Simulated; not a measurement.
# Al2O3: energy over the lattice constants a and c, part 2 of 4

A grid of calculations on Al₂O₃ (R3m, No. 160; 5 atoms in the cell), to see where the energy is lowest and how it rises around there.

DFT PBEsol, scalar-relativistic, plane waves, PAW. Earlier steps stand in the parts before.

## 3. The relaxation

input.yaml

```yaml
crystal:
  lattice:
    - [1.500843248, 0.8665122532, 5.76671378]
    - [-1.500843248, 0.8665122532, 5.76671378]
    - [0.0, -1.7330245065, 5.76671378]
  atoms:
    - { symbol: Al, position: [0.80706128, 0.80706128, 0.80706128] }
    - { symbol: Al, position: [0.30673961, 0.30673961, 0.30673961] }
    - { symbol: O, position: [0.97182741, 0.97182741, 0.97182741] }
    - { symbol: O, position: [0.41787587, 0.41787587, 0.41787587] }
    - { symbol: O, position: [0.19349481, 0.19349481, 0.19349481] }
basis:
  ecutwfc: 520.0
kpoints:
  mp_grid: { grid: [9, 9, 9] }
hamiltonian:
  xc: pbesol
scf:
  occupations: { method: gaussian, width: 0.02 }
output:
  forces: true
  stress: true
  eigenvalues: true
  write_density: true
  write_potential: true
  elf: true
  volumetric_format: npy
relax:
  adjacent_minimum: "off"
  f_tol: 0.005
  max_steps: 80
  cell: { stress_tol: 0.05 }
```

Run with:

```sh
> dft run input.yaml --threads 1 --pin off --max-ram 2048MiB --backend cpu --events-out ev --progress --plain --runs-dir out
```

Log:

```text
Warning: RAYON_NUM_THREADS=1 ignored (pool sized by the plan → 1); use --threads N
basis.fft_grid_basis auto: the FFT boxes are laid along the combinations [[1, -1, 0], [0, 1, 0], [0, -1, 1]] of the cell's own vectors, 3.002, 6.021 and 3.002 Å long. The dense box has 24×45×24 points. Along the cell's own vectors, as sized, it would have 45×45×45, 3.52 times as many. Of the 6 symmetry operations that the crystal satisfies within crystal.symmetry.tolerance (time reversal apart; of a slab, those that keep its plane) the dense box along the cell's own vectors carries 6, and the one as laid loses 4 of those. basis.fft_grid_basis: typed keeps the cell's own vectors: state it where this run's energies or levels are differenced outside the engine with another run's, or held beside a run that keeps those vectors. Those combinations have planes normal to reciprocal vector 3, as the cell's own vectors have. Each planar average written beside output.write_density, output.write_potential has a row for each plane of the box: 24. The volumetric files lie along those combinations, not along the cell's own vectors: a cube or XSF file states them, and fields.json those of NumPy files.
Engine: dft, x86_64-unknown-linux-gnu
Pseudopotentials: kind: paw
Pseudopotential: Al, paw, valence charge 3, recommended cutoff 420 eV (normal), Al.paw
Pseudopotential: O, paw, valence charge 6, recommended cutoff 420 eV (normal), O.paw
Functional definition: PBEsol
  exchange = pbesol_x
  correlation = pbesol_c
Crystal: 5 atoms, lattice volume = 44.998 Å³
Basis set: ecut = 520 eV, 1233 PW (Γ), FFT grids on a1−a2, a2, −a2+a3, exchange–correlation on 48×90×48 points (8 copies of the dense FFT grid, shifted against one another)
Bands: 17, of which v1, the nominal top of the filled ones, is band 12 counted from 1 (11 counted from 0)
Symmetry: 6 space group operations
Space group: R3m (ITA 160), of the structure as read, at distance tolerance 3.6e-5 Å
k-points: 85 of 729 (time reversal used)
Non-local potential: Al, projectors of the file, l = 0: 2, l = 1: 2, l = 2: 1
Non-local potential: O, projectors of the file, l = 0: 2, l = 1: 2, l = 2: 1
PAW form: soft (Blöchl's): semilocal exchange-correlation on the pseudo side does not see the compensation charge
PAW frozen core: Al, regenerated for the run's functional, and the local potential with it (the file was generated under x = pbe(κ = 0.804, μ = 0.2195149727645171), c = pbe(β = 0.06672455060314922))
PAW frozen core: O, regenerated for the run's functional, and the local potential with it (the file was generated under x = pbe(κ = 0.804, μ = 0.2195149727645171), c = pbe(β = 0.06672455060314922))
PAW one-centre angular grid: Al, 110 points (default); XC on 64 Gauss nodes
PAW one-centre angular grid: O, 110 points (default); XC on 64 Gauss nodes
Initial density: superposition of atomic densities (neutral atoms: chi_scale 0, normalization atom), corrected by the library's trained network
Initial wavefunctions: pseudopotential atomic-orbital guess
Functional: x = pbesol(κ = 0.804, μ = 0.12345679012345678), c = pbesol(β = 0.046)
SCF iter   1: F=—  HF=-2738.917828 eV  |F-HF|=—  |Δ(HF+E_count)|=         —  Δρ=1.39e-2  dr2=6.93e-2  ethr=1.77e-3  ⟨swp⟩=6.2  Hψ=8706  notcnv=0
preconditioner: auto → none  [insulator: Δε(μ)=4.050 eV  Ē_g=16.548 eV  σ=0.020 eV  W_gap=1.00  n_scr=10 (ndim 8)  ℏωp=27.1 eV  f_vac=0.000  D(μ)=0.00/eV (n_scr^D=0)  ε∞_Penn≈3.7]
SCF iter   2: F=—  HF=-2738.897941 eV  |F-HF|=—  |Δ(HF+E_count)|=   1.99e-2  Δρ=1.90e-3  dr2=1.45e-3  ethr=2.89e-4  ⟨swp⟩=3.0  Hψ=3336  notcnv=0  defer=81
SCF iter   3: F=—  HF=-2738.897726 eV  |F-HF|=—  |Δ(HF+E_count)|=   2.15e-4  Δρ=7.52e-4  dr2=1.24e-4  ethr=6.06e-6  ⟨swp⟩=2.8  Hψ=2361  notcnv=0  defer=85
SCF iter   4: F=—  HF=-2738.897733 eV  |F-HF|=—  |Δ(HF+E_count)|=   7.07e-6  Δρ=7.63e-5  dr2=2.12e-6  ethr=5.17e-7  ⟨swp⟩=2.0  Hψ=2131  notcnv=0  defer=85
SCF iter   5: F=—  HF=-2738.897710 eV  |F-HF|=—  |Δ(HF+E_count)|=   2.27e-5  Δρ=1.50e-5  dr2=4.54e-8  ethr=8.83e-9  ⟨swp⟩=2.0  Hψ=2126  notcnv=0  defer=85
SCF iter   6: F=-2738.897710 eV  HF=-2738.897710 eV  |F-HF|=1.61e-9  |Δ(HF+E_count)|=   1.07e-8  Δρ=4.26e-6  dr2=4.93e-9  ethr=1.89e-10  ⟨swp⟩=9.2  Hψ=10058  notcnv=0
SCF 1 converged in 6 iterations: F = -2738.897710 eV  dr2 = 4.93e-9
relax step   1: F+E_penalty+E_count = -2738.89771014 eV  Δ(F+E_penalty+E_count) = +0.000e0 eV  max|allowed force component| = 6.201e-2 eV/Å  Δτ_max = 0.0000 Å  P = +2.546 GPa  Ω = 44.998 Å³  (6 SCF iters, dr2 threshold 1.00e-7 eV, accepted)
Crystal: 5 atoms, lattice volume = 45.208 Å³
Basis set: ecut = 520 eV, 1245 PW (Γ), FFT grids on a1−a2, a2, −a2+a3, exchange–correlation on 48×90×48 points (8 copies of the dense FFT grid, shifted against one another)
Initial density: handed on by an earlier stage of this run
Initial wavefunctions: those handed on with the density
iter 1 solved again at ethr=1.87e-6 eV; its pass at ethr=3.10e-3 eV (dr2=4.48e-4 eV) is discarded
SCF iter   1: F=—  HF=-2738.900711 eV  |F-HF|=—  |Δ(HF+E_count)|=         —  Δρ=1.04e-3  dr2=4.22e-4  ethr=1.87e-6  ⟨swp⟩=2.0  Hψ=7924  notcnv=0
preconditioner: auto → none  [insulator: Δε(μ)=4.123 eV  Ē_g=16.577 eV  σ=0.020 eV  W_gap=1.00  n_scr=10 (ndim 8)  ℏωp=27.1 eV  f_vac=0.000  D(μ)=0.00/eV (n_scr^D=0)  ε∞_Penn≈3.7]
SCF iter   2: F=—  HF=-2738.900561 eV  |F-HF|=—  |Δ(HF+E_count)|=   1.50e-4  Δρ=1.90e-4  dr2=1.42e-5  ethr=1.76e-6  ⟨swp⟩=2.1  Hψ=2307  notcnv=0
SCF iter   3: F=—  HF=-2738.900557 eV  |F-HF|=—  |Δ(HF+E_count)|=   4.08e-6  Δρ=7.28e-5  dr2=1.62e-6  ethr=5.90e-8  ⟨swp⟩=2.0  Hψ=2360  notcnv=0
iter 4 did not close the SCF: its close was put off for the readings that it lacked (scf_convergence_deferred on its scf_iter line)
SCF iter   4: F=-2738.900557 eV  HF=-2738.900557 eV  |F-HF|=1.70e-8  |Δ(HF+E_count)|=   3.21e-7  Δρ=8.35e-6  dr2=2.86e-8  ethr=6.76e-9  ⟨swp⟩=2.5  Hψ=2508  notcnv=0
iter 5 did not close the SCF: its close was put off for the readings that it lacked (scf_convergence_deferred on its scf_iter line)
SCF iter   5: F=-2738.900557 eV  HF=-2738.900557 eV  |F-HF|=2.89e-10  |Δ(HF+E_count)|=   5.52e-9  Δρ=2.17e-6  dr2=8.95e-10  ethr=1.19e-10  ⟨swp⟩=2.0  Hψ=2155  notcnv=0
SCF iter   6: F=-2738.900557 eV  HF=-2738.900557 eV  |F-HF|=2.77e-11  |Δ(HF+E_count)|=  4.37e-10  Δρ=4.68e-7  dr2=6.61e-11  ethr=3.73e-12  ⟨swp⟩=4.5  Hψ=7040  notcnv=0
SCF 2 converged in 6 iterations: F = -2738.900557 eV  dr2 = 6.61e-11
relax step   2: F+E_penalty+E_count = -2738.90055678 eV  Δ(F+E_penalty+E_count) = -2.847e-3 eV  max|allowed force component| = 4.574e-2 eV/Å  Δτ_max = 0.0003 Å  P = +1.438 GPa  Ω = 45.208 Å³  energy of the carried Pulay correction = -1.755e-5 eV  (6 SCF iters, dr2 threshold 5.00e-7 eV, accepted)
Crystal: 5 atoms, lattice volume = 45.481 Å³
iter 1 solved again at ethr=3.35e-6 eV; its pass at ethr=3.10e-3 eV (dr2=8.05e-4 eV) is discarded
SCF iter   1: F=—  HF=-2738.902275 eV  |F-HF|=—  |Δ(HF+E_count)|=         —  Δρ=1.38e-3  dr2=7.58e-4  ethr=3.35e-6  ⟨swp⟩=2.2  Hψ=8417  notcnv=0
preconditioner: auto → none  [insulator: Δε(μ)=4.062 eV  Ē_g=16.504 eV  σ=0.020 eV  W_gap=1.00  n_scr=10 (ndim 8)  ℏωp=27.0 eV  f_vac=0.000  D(μ)=0.00/eV (n_scr^D=0)  ε∞_Penn≈3.7]
SCF iter   2: F=—  HF=-2738.902041 eV  |F-HF|=—  |Δ(HF+E_count)|=   2.34e-4  Δρ=2.49e-4  dr2=2.21e-5  ethr=3.16e-6  ⟨swp⟩=2.0  Hψ=2270  notcnv=0
SCF iter   3: F=—  HF=-2738.902014 eV  |F-HF|=—  |Δ(HF+E_count)|=   2.72e-5  Δρ=9.84e-5  dr2=2.83e-6  ethr=9.19e-8  ⟨swp⟩=2.0  Hψ=2377  notcnv=0
iter 4 did not close the SCF: its close was put off for the readings that it lacked (scf_convergence_deferred on its scf_iter line)
SCF iter   4: F=-2738.902013 eV  HF=-2738.902013 eV  |F-HF|=2.94e-8  |Δ(HF+E_count)|=   5.34e-7  Δρ=1.19e-5  dr2=4.66e-8  ethr=1.18e-8  ⟨swp⟩=2.5  Hψ=2502  notcnv=0
iter 5 did not close the SCF: its close was put off for the readings that it lacked (scf_convergence_deferred on its scf_iter line)
SCF iter   5: F=-2738.902013 eV  HF=-2738.902013 eV  |F-HF|=5.77e-10  |Δ(HF+E_count)|=   8.80e-9  Δρ=2.95e-6  dr2=1.52e-9  ethr=1.94e-10  ⟨swp⟩=2.1  Hψ=2150  notcnv=0
SCF iter   6: F=-2738.902013 eV  HF=-2738.902013 eV  |F-HF|=6.37e-12  |Δ(HF+E_count)|=  7.63e-10  Δρ=4.11e-7  dr2=4.10e-11  ethr=6.35e-12  ⟨swp⟩=4.9  Hψ=7158  notcnv=0
SCF 3 converged in 6 iterations: F = -2738.902013 eV  dr2 = 4.10e-11
relax step   3: F+E_penalty+E_count = -2738.90201322 eV  Δ(F+E_penalty+E_count) = -1.456e-3 eV  max|allowed force component| = 2.993e-3 eV/Å  Δτ_max = 0.0008 Å  P = +0.013 GPa  Ω = 45.481 Å³  energy of the carried Pulay correction = -4.012e-5 eV  (6 SCF iters, dr2 threshold 5.00e-7 eV, accepted)
Crystal: 5 atoms, lattice volume = 45.483 Å³
iter 1 solved again at ethr=3.61e-9 eV; its pass at ethr=3.10e-3 eV (dr2=8.65e-7 eV) is discarded
SCF iter   1: F=—  HF=-2738.902038 eV  |F-HF|=—  |Δ(HF+E_count)|=         —  Δρ=4.48e-5  dr2=9.51e-7  ethr=3.61e-9  ⟨swp⟩=2.2  Hψ=8322  notcnv=0
preconditioner: auto → none  [insulator: Δε(μ)=4.072 eV  Ē_g=16.511 eV  σ=0.020 eV  W_gap=1.00  n_scr=10 (ndim 8)  ℏωp=27.0 eV  f_vac=0.000  D(μ)=0.00/eV (n_scr^D=0)  ε∞_Penn≈3.7]
SCF iter   2: F=—  HF=-2738.902017 eV  |F-HF|=—  |Δ(HF+E_count)|=   2.08e-5  Δρ=1.34e-5  dr2=5.05e-8  ethr=3.61e-9  ⟨swp⟩=2.0  Hψ=2302  notcnv=0
iter 3 did not close the SCF: its close was put off for the readings that it lacked (scf_convergence_deferred on its scf_iter line)
SCF iter   3: F=-2738.902017 eV  HF=-2738.902017 eV  |F-HF|=1.95e-10  |Δ(HF+E_count)|=   7.72e-9  Δρ=4.58e-6  dr2=5.65e-9  ethr=2.11e-10  ⟨swp⟩=2.0  Hψ=2374  notcnv=0
iter 4 did not close the SCF: its close was put off for the readings that it lacked (scf_convergence_deferred on its scf_iter line)
SCF iter   4: F=-2738.902017 eV  HF=-2738.902017 eV  |F-HF|=4.91e-11  |Δ(HF+E_count)|=  2.51e-10  Δρ=7.36e-7  dr2=1.31e-10  ethr=2.35e-11  ⟨swp⟩=2.0  Hψ=2465  notcnv=0
iter 5 did not close the SCF: its close was put off for the readings that it lacked (scf_convergence_deferred on its scf_iter line)
SCF iter   5: F=-2738.902017 eV  HF=-2738.902017 eV  |F-HF|=9.09e-13  |Δ(HF+E_count)|=  9.09e-13  Δρ=2.27e-7  dr2=8.87e-12  ethr=1.00e-12  ⟨swp⟩=2.7  Hψ=2393  notcnv=0
SCF iter   6: F=-2738.902017 eV  HF=-2738.902017 eV  |F-HF|=9.09e-13  |Δ(HF+E_count)|=  9.09e-13  Δρ=4.07e-8  dr2=3.71e-13  ethr=1.00e-12  ⟨swp⟩=4.0  Hψ=5832  notcnv=0
SCF 4 converged in 6 iterations: F = -2738.902017 eV  dr2 = 3.71e-13
relax step   4: F+E_penalty+E_count = -2738.90201712 eV  Δ(F+E_penalty+E_count) = -3.901e-6 eV  max|allowed force component| = 1.676e-3 eV/Å  Δτ_max = 0.0001 Å  P = -0.004 GPa  Ω = 45.483 Å³  energy of the carried Pulay correction = -4.027e-5 eV  (6 SCF iters, accepted)
Initial wavefunctions: pseudopotential atomic-orbital guess (no wavefunctions were taken with the density)
iter 1 solved again at ethr=1.30e-8 eV; its pass at ethr=3.10e-3 eV (dr2=3.13e-6 eV) is discarded
SCF iter   1: F=—  HF=-2738.902070 eV  |F-HF|=—  |Δ(HF+E_count)|=         —  Δρ=6.62e-5  dr2=4.06e-8  ethr=1.30e-8  ⟨swp⟩=3.1  Hψ=12798  notcnv=0
SCF iter   2: F=—  HF=-2738.902055 eV  |F-HF|=—  |Δ(HF+E_count)|=   1.48e-5  Δρ=3.31e-5  dr2=1.12e-8  ethr=1.69e-10  ⟨swp⟩=2.0  Hψ=2462  notcnv=0
SCF iter   3: F=—  HF=-2738.902057 eV  |F-HF|=—  |Δ(HF+E_count)|=   1.80e-6  Δρ=7.75e-6  dr2=1.38e-9  ethr=4.68e-11  ⟨swp⟩=2.8  Hψ=2294  notcnv=0
SCF iter   4: F=—  HF=-2738.902057 eV  |F-HF|=—  |Δ(HF+E_count)|=   1.01e-7  Δρ=6.22e-7  dr2=7.49e-11  ethr=5.76e-12  ⟨swp⟩=2.1  Hψ=2129  notcnv=0
iter 5 did not close the SCF: its close was put off for the readings that it lacked (scf_convergence_deferred on its scf_iter line)
SCF iter   5: F=-2738.902057 eV  HF=-2738.902057 eV  |F-HF|=4.09e-12  |Δ(HF+E_count)|=  2.07e-10  Δρ=2.47e-7  dr2=1.63e-11  ethr=1.00e-12  ⟨swp⟩=1.0  Hψ=1445  notcnv=0
iter 6 did not close the SCF: its close was put off for the readings that it lacked (scf_convergence_deferred on its scf_iter line)
SCF iter   6: F=-2738.902057 eV  HF=-2738.902057 eV  |F-HF|=0.00e0  |Δ(HF+E_count)|=  4.55e-13  Δρ=1.00e-7  dr2=2.35e-12  ethr=1.00e-12  ⟨swp⟩=1.0  Hψ=1445  notcnv=0
iter 7 did not close the SCF: its close was put off for the readings that it lacked (scf_convergence_deferred on its scf_iter line)
SCF iter   7: F=-2738.902057 eV  HF=-2738.902057 eV  |F-HF|=0.00e0  |Δ(HF+E_count)|=    0.00e0  Δρ=2.48e-8  dr2=1.36e-13  ethr=1.00e-12  ⟨swp⟩=1.0  Hψ=1445  notcnv=0
iter 8 did not close the SCF: its close was put off for the readings that it lacked (scf_convergence_deferred on its scf_iter line)
SCF iter   8: F=-2738.902057 eV  HF=-2738.902057 eV  |F-HF|=4.55e-13  |Δ(HF+E_count)|=    0.00e0  Δρ=5.77e-9  dr2=5.99e-15  ethr=1.00e-12  ⟨swp⟩=1.0  Hψ=1445  notcnv=0
SCF iter   9: F=-2738.902057 eV  HF=-2738.902057 eV  |F-HF|=0.00e0  |Δ(HF+E_count)|=    0.00e0  Δρ=1.68e-9  dr2=5.12e-16  ethr=1.00e-12  ⟨swp⟩=2.0  Hψ=4017  notcnv=0
SCF 5 converged in 9 iterations: F = -2738.902057 eV  dr2 = 5.12e-16
relax step   5: F+E_penalty+E_count = -2738.90205700 eV  Δ(F+E_penalty+E_count) = -3.988e-5 eV  max|allowed force component| = 1.677e-3 eV/Å  Δτ_max = 0.0000 Å  P = -0.006 GPa  Ω = 45.483 Å³  stress off target by 1.88e-2 GPa  SCF on the basis re-selected at this cell (its energy is not comparable with the rows above)  (9 SCF iters)
basis re-selected at this cell: Δ(F+E_penalty+E_count) = -3.988e-5 eV, ΔP = -0.002 GPa vs the last step (what re-selecting the basis moved, of the pressure what is left beyond the Pulay correction that the steps carried, after the strain that the cell walked since its last selection, with what the two solves' SCF thresholds leave and, on support functions, any second-order correction that the steps lacked; it is no measure of the basis error at this ecutwfc). This SCF's stress stands 1.88e-2 GPa from its target on what of the cell is left free (relax.cell.stress_tol is 5.00e-2 GPa) and its largest allowed force component is 1.68e-3 eV/Å (relax.f_tol is 5.00e-3 eV/Å): within both
SCF converged after 9 iterations
Free energy (F): -2738.902057 eV
Harris-Foulkes:  -2738.902057 eV  (|F-HF|=0.00e0)
Internal energy: -2738.902057 eV  (E = F + TS)
E sigma→0 (E₀):  -2738.902057 eV
Fermi energy:    9.643864 eV
--- Per-component energies (eV) ---
  E_band       = 15.018548
  E_kinetic    = 586.292429
  E_local      = -1034.729362  (includes V_loc(G=0)·N_el)
  E_nonlocal   = 164.161204
  E_hartree    = 380.362723
  E_xc         = -301.806961
  E_vxc        = -344.801420  (∫ρ·V_xc dr)
  E_paw        = -1368.519103  (= ΣΔE_a)
  E_vpaw       = -116.632076  (= ΣTr[D̂ρ^β])
  E_aug_tail   = 0.002328  (compensation charges beyond the density's cutoff)
  E_ewald      = -1164.809456
  E_core_change = 0.144142  (= ΣΔE_core)
  E_smearing   = -0.000000  (= −TS)
  E_closure    = 0.000000  (closes the sum)
  Σ components = -2738.902057   (vs F -2738.902057, Δ=0.00e0)
--- Forces (eV/Å), atoms counted from 1 ---
  atom   1  Al    -0.00000000    -0.00000000     0.00023294
  atom   2  Al     0.00000000     0.00000000    -0.00167766
  atom   3  O      0.00000000    -0.00000000     0.00060936
  atom   4  O     -0.00000000     0.00000000    -0.00080985
  atom   5  O      0.00000000    -0.00000000     0.00163980
  max |Σ_I F_I| component: 5.41e-6 eV/Å
--- Stress (GPa, compression-positive) ---
       -0.000033       0.000000      -0.000000
        0.000000      -0.000033       0.000000
       -0.000000       0.000000      -0.018821
  P = ⅓ Tr σ = -0.0063 GPa (-0.063 kbar)
--- Band table (eV; the first three rows and the last of 85) ---
  k-point 0: bands = ["-12.0902", "-10.3336", "-9.2079", "2.5701", "3.1546", "3.7572", "3.7572", "5.6916", "5.6916", "6.5810", "6.5810", "7.6080", "11.6797", "15.1012", "15.2618", "19.8919", "19.8919"]
  k-point 1: bands = ["-11.9633", "-10.2651", "-9.1573", "2.2492", "3.0507", "3.6786", "3.7587", "5.4616", "5.5428", "6.1408", "6.5928", "7.4417", "12.3697", "15.4049", "15.6306", "19.4315", "20.1372"]
  k-point 2: bands = ["-11.6155", "-10.0781", "-9.0483", "1.5343", "2.6660", "3.4897", "3.5856", "4.7633", "5.2181", "5.8281", "6.5790", "7.0565", "13.6126", "15.6450", "16.5590", "18.7479", "19.5545"]
  k-point 84: bands = ["-11.7226", "-10.8603", "-8.7503", "1.7117", "3.1950", "3.6563", "4.8217", "5.0625", "5.6455", "6.1580", "6.5086", "6.8382", "13.4084", "14.2733", "15.5960", "19.4538", "20.1826"]
--- Relaxed structure (4 steps of the walk, 4 accepted, 1 SCFs on fresh bases) ---
  F+E_penalty+E_count = -2738.90205700 eV   max|allowed force component| = 1.677e-3 eV/Å   (the final SCF, on the basis selected at the relaxed cell)
  cell:  # Å, volume = 45.4826 Å³
    - [1.5078859760703767, 0.8705783741748038, 5.774543907481447]
    - [-1.5078859760703767, 0.8705783741748038, 5.774543907481447]
    - [-6.01906813685053e-19, -1.741156748399675, 5.774543907473899]
  atoms:
    - { symbol: Al, position: [0.8070651801633648, 0.8070651801633648, 0.8070651801633648] }
    - { symbol: Al, position: [0.3067248795737434, 0.3067248795737434, 0.3067248795737434] }
    - { symbol: O, position: [0.9717880947114511, 0.9717880947114511, 0.971788094711451] }
    - { symbol: O, position: [0.4178820208187625, 0.4178820208187625, 0.4178820208187626] }
    - { symbol: O, position: [0.1935388047326782, 0.1935388047326782, 0.1935388047326782] }
```

Wall time 31 s (1 thread of Intel Xeon 6975P-C (Granite Rapids), shared host); peak memory 0.44 GiB.

The steps of the relaxation:

| step | energy from step 1 (eV/cell) | largest force component (eV/Å) | pressure (GPa) | volume (Å³) |
| --- | --- | --- | --- | --- |
| 1 | 0.0000 | 0.0620 | 2.55 | 45.00 |
| 2 | -0.0028 | 0.0457 | 1.44 | 45.21 |
| 3 | -0.0043 | 0.0030 | 0.01 | 45.48 |
| 4 | -0.0043 | 0.0017 | 0.00 | 45.48 |
| 5 | -0.0043 | 0.0017 | -0.01 | 45.48 |

Step 1 is the start. Step 5 repeats the geometry before it on a plane-wave basis chosen anew for that cell, so its energy need not be comparable with the rows above.

Lengths and angles in the start's conventional setting:

|  | before | after | change |
| --- | --- | --- | --- |
| a (Å) | 3.002 | 3.016 | +0.5 % |
| b (Å) | 3.002 | 3.016 | +0.5 % |
| c (Å) | 17.300 | 17.324 | +0.1 % |
| volume (Å³/atom) | 9.00 | 9.10 | +1.1 % |
| shortest distance (Å) | 1.733 | 1.741 | +0.5 % |
| space group (0.01 Å) | R3m | R3m | same |

The run keeps the 6 symmetry operations of the start, so it could not have lowered the symmetry.

The maps below are laid out on this run's own conventional cell (a, b, c = 3.016, 3.016, 17.324 Å).

Density in a lattice plane of the grid's cell (edges 3.02 and 17.32 Å, at 0.333 of the third edge), which holds Al and O.

Ten even steps from '0' (0.04 e/Å³) to '9' (7.28 e/Å³):
```
000000
000000
000000
000000
000394
000000
000000
000000
000252
000141
000000
000000
000010
000494
000000
000000
000000
000000
000000
000000
```
Columns run along the first of these edges and rows up along the second, over one cell in 6 and 20 even steps from the bottom left corner. Atoms in the plane (fractional): Al at (0.67, 0.14), Al at (0.67, 0.64), O at (0.67, 0.31), O at (0.67, 0.75), O at (0.67, 0.53).

ELF in the same plane.

Ten even steps from '0' (0.02) to '9' (0.82):
```
676101
121000
796101
112575
616949
001696
787000
242131
404999
515999
484000
585000
111796
807939
011363
686202
222000
676303
232000
565101
```
Columns run along the first of these edges and rows up along the second, over one cell in 6 and 20 even steps from the bottom left corner. Atoms in the plane (fractional): Al at (0.67, 0.14), Al at (0.67, 0.64), O at (0.67, 0.31), O at (0.67, 0.75), O at (0.67, 0.53).

Both are smooth fields of the valence electrons: close to the nuclei they are not physical.

The highest ELF values outside the cores: 0.87 on the O–Al line, 0.7 Å from O; 0.86 in the shell around O, 0.7 Å from O.

(Part 2 of 4 ends here.)
